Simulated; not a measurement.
# Li: single points about a listed cell, part 2 of 2

How do energy, forces, pressure and gap of Li change under random distortions, further strains and shifts, swapped elements, distortions that keep the symmetry, other functionals? Each case is one self-consistent run.

DFT PBE, scalar-relativistic, plane waves, PAW. The steps go on from the part before.

**6. Substitution of an element, cell strained: Li → Rb, first probe**

What differs from the listed cell: Rb takes all sites of Li, and lengths are scaled by 1.431 as a first guess of the size; strain xx, yy, zz, yz, xz, xy = -1.2, -1.2, +4.8, +0.0, +0.0, +0.0 %.

Contents of input.yaml:

```yaml
crystal:
  lattice:
    - [4.3970976353, 0.0, 0.0]
    - [-2.1985488176, 3.807998255, 0.0]
    - [0.0, 0.0, 7.6358193526]
  atoms:
    - { symbol: Rb, position: [0.3333333333, 0.6666666667, 0.25] }
    - { symbol: Rb, position: [0.6666666667, 0.3333333333, 0.75] }
basis:
  ecutwfc: 420
kpoints:
  mp_grid: { grid: [6, 6, 4] }
hamiltonian:
  xc: pbe
scf:
  occupations: { method: gaussian, width: 0.1 }
output:
  forces: true
  stress: true
  eigenvalues: true
```

Command:

```sh
$ dft run input.yaml --threads 1 --pin off --max-ram 1331MiB --backend cpu --events-out ev --progress --plain --runs-dir out
```

Standard output, cut to the lines that bear on the results:

```text
Warning: RAYON_NUM_THREADS=1 ignored (pool sized by the plan → 1); use --threads N
[...]
Pseudopotentials: kind: paw
Pseudopotential: Rb, paw, valence charge 9, recommended cutoff 420 eV (normal), Rb.paw
Functional definition: PBE
[...]
Crystal: 2 atoms, lattice volume = 127.855 Å³
Basis set: ecut = 420 eV, 2527 PW (Γ), exchange–correlation on 60×60×108 points (8 copies of the dense FFT grid, shifted against one another)
Bands: 13, of which v1, the nominal top of the filled ones, is band 9 counted from 1 (8 counted from 0)
Symmetry: 24 space group operations
Space group: P63/mmc (ITA 194), of the structure as read, at distance tolerance 5.0e-5 Å
k-points: 21 of 144
[...]
SCF iter   1: F=—  HF=-6534.430037 eV  |F-HF|=—  |Δ(HF+E_count)|=         —  Δρ=5.90e-4  dr2=5.19e-4  ethr=1.77e-3  ⟨swp⟩=7.0  Hψ=1803  notcnv=0
[...]
SCF iter   6: F=-6534.431204 eV  HF=-6534.431204 eV  |F-HF|=4.20e-10  |Δ(HF+E_count)|=   1.11e-7  Δρ=1.88e-6  dr2=4.11e-9  ethr=4.75e-10  ⟨swp⟩=3.9  Hψ=1297  notcnv=0
[...]
SCF converged after 6 iterations
Free energy (F): -6534.431204 eV
[...]
E sigma→0 (E₀):  -6534.426084 eV
Entropy (-TS):   -0.010240 eV (-5.120 meV/atom)
Fermi energy:    3.764158 eV
[...]
--- Forces (eV/Å), atoms counted from 1 ---
  atom   1  Rb     0.00000000     0.00000000     0.00000000
  atom   2  Rb    -0.00000000    -0.00000000    -0.00000000
[...]
--- Stress (GPa, compression-positive) ---
        2.262151      -0.000000      -0.000000
       -0.000000       2.262151      -0.000000
       -0.000000      -0.000000       1.377237
  P = ⅓ Tr σ = 1.9672 GPa (19.672 kbar)
--- Band table (eV; the first three rows and the last of 21) ---
  k-point 0: bands = ["-25.0793", "-25.0642", "-9.3296", "-9.0707", "-9.0707", "-9.0643", "-9.0433", "-9.0433", "1.2604", "3.6221", "4.4752", "7.1834", "7.5778"]
[...]
```

Wall time 5.2 s (1 thread of an x86-64 CPU, shared host); peak memory 0.36 GiB.

**7. One element swapped, cell strained: Li → Rb**

Edit input.yaml of step 6 so:

```diff
@@ -11,3 +11,3 @@
 kpoints:
-  mp_grid: { grid: [6, 6, 4] }
+  mp_grid: { grid: [12, 12, 6] }
 hamiltonian:
```

Command:

```sh
$ dft run input.yaml --threads 1 --pin off --max-ram 1331MiB --backend cpu --events-out ev --progress --plain --runs-dir out
```

Standard output, cut to the lines that bear on the results:

```text
Warning: RAYON_NUM_THREADS=1 ignored (pool sized by the plan → 1); use --threads N
[...]
[... 3 set-up lines as earlier in the session ...]
[...]
Crystal: 2 atoms, lattice volume = 127.855 Å³
Basis set: ecut = 420 eV, 2527 PW (Γ), exchange–correlation on 60×60×108 points (8 copies of the dense FFT grid, shifted against one another)
Bands: 13, of which v1, the nominal top of the filled ones, is band 9 counted from 1 (8 counted from 0)
[... 2 set-up lines as earlier in the session ...]
k-points: 76 of 864
[...]
SCF iter   1: F=—  HF=-6534.446826 eV  |F-HF|=—  |Δ(HF+E_count)|=         —  Δρ=5.34e-4  dr2=4.24e-4  ethr=1.77e-3  ⟨swp⟩=7.1  Hψ=6543  notcnv=0
[...]
SCF iter   6: F=-6534.447955 eV  HF=-6534.447955 eV  |F-HF|=7.38e-9  |Δ(HF+E_count)|=   1.70e-7  Δρ=3.77e-6  dr2=2.83e-8  ethr=5.56e-10  ⟨swp⟩=7.0  Hψ=5897  notcnv=0
[...]
SCF converged after 6 iterations
Free energy (F): -6534.447955 eV
[...]
E sigma→0 (E₀):  -6534.443305 eV
Entropy (-TS):   -0.009301 eV (-4.651 meV/atom)
Fermi energy:    3.734210 eV
[...]
--- Forces (eV/Å), atoms counted from 1 ---
  atom   1  Rb    -0.00000000     0.00000000     0.00000000
  atom   2  Rb     0.00000000    -0.00000000    -0.00000000
[...]
--- Stress (GPa, compression-positive) ---
        2.114917      -0.000000      -0.000000
       -0.000000       2.114917      -0.000000
       -0.000000      -0.000000       1.567669
  P = ⅓ Tr σ = 1.9325 GPa (19.325 kbar)
--- Band table (eV; the first three rows and the last of 76) ---
  k-point 0: bands = ["-25.0808", "-25.0656", "-9.3306", "-9.0720", "-9.0720", "-9.0655", "-9.0446", "-9.0446", "1.2605", "3.6227", "4.4751", "7.1842", "7.5772"]
[...]
```

Wall time 14 s (1 thread of an x86-64 CPU, shared host); peak memory 0.42 GiB.

**8. A distortion of lower symmetry**

Against the listed cell: strain xx, yy, zz, yz, xz, xy = -1.9, -2.0, -0.5, -0.6, +0.0, +0.0 %; atoms moved by 0.06 Å root mean square, at most 0.06 Å.

Contents of input.yaml:

```yaml
crystal:
  lattice:
    - [3.0517064506, 0.0, 0.0]
    - [-1.5258532253, 2.6402149883, -0.0154108634]
    - [0.0, -0.02913196, 5.06982685]
  atoms:
    - { symbol: Li, position: [0.3430873625, 0.6861747251, 0.2556824946] }
    - { symbol: Li, position: [0.6569126375, 0.3138252749, 0.7443175054] }
basis:
  ecutwfc: 420
kpoints:
  mp_grid: { grid: [14, 14, 8] }
hamiltonian:
  xc: pbe
scf:
  occupations: { method: gaussian, width: 0.1 }
output:
  forces: true
  stress: true
  eigenvalues: true
  populations: true
```

Command:

```sh
$ dft run input.yaml --threads 1 --pin off --max-ram 1331MiB --backend cpu --events-out ev --progress --plain --runs-dir out
```

Standard output, cut to the lines that bear on the results:

```text
Warning: RAYON_NUM_THREADS=1 ignored (pool sized by the plan → 1); use --threads N
[...]
[... 3 set-up lines as earlier in the session ...]
[...]
Crystal: 2 atoms, lattice volume = 40.847 Å³
Basis set: ecut = 420 eV, 785 PW (Γ), exchange–correlation on 48×48×72 points (8 copies of the dense FFT grid, shifted against one another)
Bands: 7, of which v1, the nominal top of the filled ones, is band 3 counted from 1 (2 counted from 0)
Symmetry: 4 space group operations
Space group: C2/m (ITA 12), of the structure as read, at distance tolerance 3.4e-5 Å
k-points: 429 of 1568
[...]
SCF iter   1: F=—  HF=-409.376065 eV  |F-HF|=—  |Δ(HF+E_count)|=         —  Δρ=1.76e-4  dr2=1.32e-5  ethr=1.77e-3  ⟨swp⟩=4.0  Hψ=20540  notcnv=0
[...]
SCF iter   6: F=-409.376027 eV  HF=-409.376027 eV  |F-HF|=1.40e-11  |Δ(HF+E_count)|=   2.84e-9  Δρ=2.61e-7  dr2=9.74e-12  ethr=1.67e-10  ⟨swp⟩=1.8  Hψ=8187  notcnv=0
[...]
SCF converged after 6 iterations
Free energy (F): -409.376027 eV
[...]
E sigma→0 (E₀):  -409.373549 eV
Entropy (-TS):   -0.004956 eV (-2.478 meV/atom)
Fermi energy:    0.960223 eV
[...]
--- Forces (eV/Å), atoms counted from 1 ---
  atom   1  Li     0.00000000    -0.02097852    -0.07038775
  atom   2  Li     0.00000000     0.02097852     0.07038775
[...]
--- Stress (GPa, compression-positive) ---
       -0.161442       0.000000      -0.000000
        0.000000       0.158058       0.072055
       -0.000000       0.072055      -0.345186
  P = ⅓ Tr σ = -0.1162 GPa (-1.162 kbar)
--- Band table (eV; the first three rows and the last of 429) ---
  k-point 0: bands = ["-45.5301", "-45.5133", "-2.5647", "0.8959", "3.7379", "13.4992", "13.7090"]
[...]
--- Löwdin populations: 2 sites ---
  site symbol       q [e]
     0     Li      2.9116
     1     Li      2.9116
  spilling = 0.029459 (of n_electrons = 6.000000)
```

Run time: 19 s. Hardware: 1 thread of an x86-64 CPU, shared host; peak memory 0.42 GiB.

Site by site:

| atom | Löwdin electrons |
| --- | --- |
| Li1 | 2.91 |
| Li2 | 2.91 |

The Löwdin counts miss 0.18 of the 6 electrons, which the atomic orbitals do not span, so they are no charges.

Sizes of the forces (eV/Å): Li1 0.07, Li2 0.07.

**9. A distortion of lower symmetry**

Against the listed cell: strain xx, yy, zz, yz, xz, xy = -6.7, +1.1, -3.1, +0.0, +0.0, +0.6 %; atoms moved by 0.10 Å root mean square, at most 0.10 Å.

Contents of input.yaml:

```yaml
crystal:
  lattice:
    - [2.9027205576, 0.0177949323, 0.0]
    - [-1.4359494153, 2.7151342987, 0.0]
    - [0.0, 0.0, 4.9356263]
  atoms:
    - { symbol: Li, position: [0.3215832025, 0.6912823615, 0.25] }
    - { symbol: Li, position: [0.6784167975, 0.3087176385, 0.75] }
basis:
  ecutwfc: 420
kpoints:
  mp_grid: { grid: [14, 14, 8] }
hamiltonian:
  xc: pbe
scf:
  occupations: { method: gaussian, width: 0.1 }
output:
  forces: true
  stress: true
  eigenvalues: true
```

Command:

```sh
$ dft run input.yaml --threads 1 --pin off --max-ram 1331MiB --backend cpu --events-out ev --progress --plain --runs-dir out
```

Standard output, cut to the lines that bear on the results:

```text
Warning: RAYON_NUM_THREADS=1 ignored (pool sized by the plan → 1); use --threads N
[...]
[... 3 set-up lines as earlier in the session ...]
[...]
Crystal: 2 atoms, lattice volume = 39.025 Å³
Basis set: ecut = 420 eV, 765 PW (Γ), exchange–correlation on 40×48×72 points (8 copies of the dense FFT grid, shifted against one another)
Bands: 7, of which v1, the nominal top of the filled ones, is band 3 counted from 1 (2 counted from 0)
[... 1 set-up line as earlier in the session ...]
Space group: P21/m (ITA 11), of the structure as read, at distance tolerance 3.4e-5 Å
k-points: 500 of 1568
[...]
SCF iter   1: F=—  HF=-409.371773 eV  |F-HF|=—  |Δ(HF+E_count)|=         —  Δρ=2.15e-4  dr2=2.09e-5  ethr=1.77e-3  ⟨swp⟩=4.0  Hψ=24091  notcnv=0
[...]
SCF iter   6: F=-409.371746 eV  HF=-409.371746 eV  |F-HF|=1.71e-13  |Δ(HF+E_count)|=  5.97e-12  Δρ=1.21e-8  dr2=4.10e-14  ethr=1.00e-12  ⟨swp⟩=1.3  Hψ=9248  notcnv=0
[...]
SCF converged after 6 iterations
Free energy (F): -409.371746 eV
[...]
E sigma→0 (E₀):  -409.369068 eV
Entropy (-TS):   -0.005357 eV (-2.679 meV/atom)
Fermi energy:    1.133560 eV
[...]
--- Forces (eV/Å), atoms counted from 1 ---
  atom   1  Li     0.01181114     0.01227055     0.00000000
  atom   2  Li    -0.01181114    -0.01227055     0.00000000
[...]
--- Stress (GPa, compression-positive) ---
        1.131554       0.139943       0.000000
        0.139943      -0.059203       0.000000
        0.000000       0.000000       0.515987
  P = ⅓ Tr σ = 0.5294 GPa (5.294 kbar)
--- Band table (eV; the first three rows and the last of 500) ---
  k-point 0: bands = ["-45.3092", "-45.2883", "-2.4757", "1.1148", "4.1785", "12.8987", "14.7922"]
[...]
```

Wall time 17 s (1 thread of an x86-64 CPU, shared host); peak memory 0.44 GiB.

**10. Results**

The summary covers parts 1 to 2.

```
step                                         case  energy (meV/atom)  pressure (GPa)  largest force (eV/Å)  gap on the mesh (eV)
   2       random moves and strain, cell strained               +0.0             0.9                  0.02                  0.00
   3          functional and cell changed: PBEsol                n/a            -0.2                  0.00                  0.00
   4              a change within the space group              -1.1*            -0.3                  0.00                  0.00
   5         a distortion that keeps the symmetry              +6.3*            -1.1                  0.00                  0.00
   7  one element swapped, cell strained: Li → Rb                n/a             1.9                  0.00                  0.00
   8               a distortion of lower symmetry               -1.2            -0.1                  0.07                  0.00
   9               a distortion of lower symmetry               +1.0             0.5                  0.02                  0.00
```

Energies are counted from step 2, with the smearing taken to zero; a star marks another k mesh, which can shift energies by itself, so starred rows don't rank against the others. Other atoms or functionals have another zero of energy (n/a). A gap of 0.00 means none on the mesh at this level.

**Reading.** Among the distorted cells of the listed formula and level the largest force, 0.07 eV/Å, comes in step 8, shared by 2 atoms. The pressure is 0.9 GPa in the smallest cell and -1.1 GPa in the largest; between them shape and moved atoms count too. The distorted cells of the listed formula and level show no gap on the mesh.
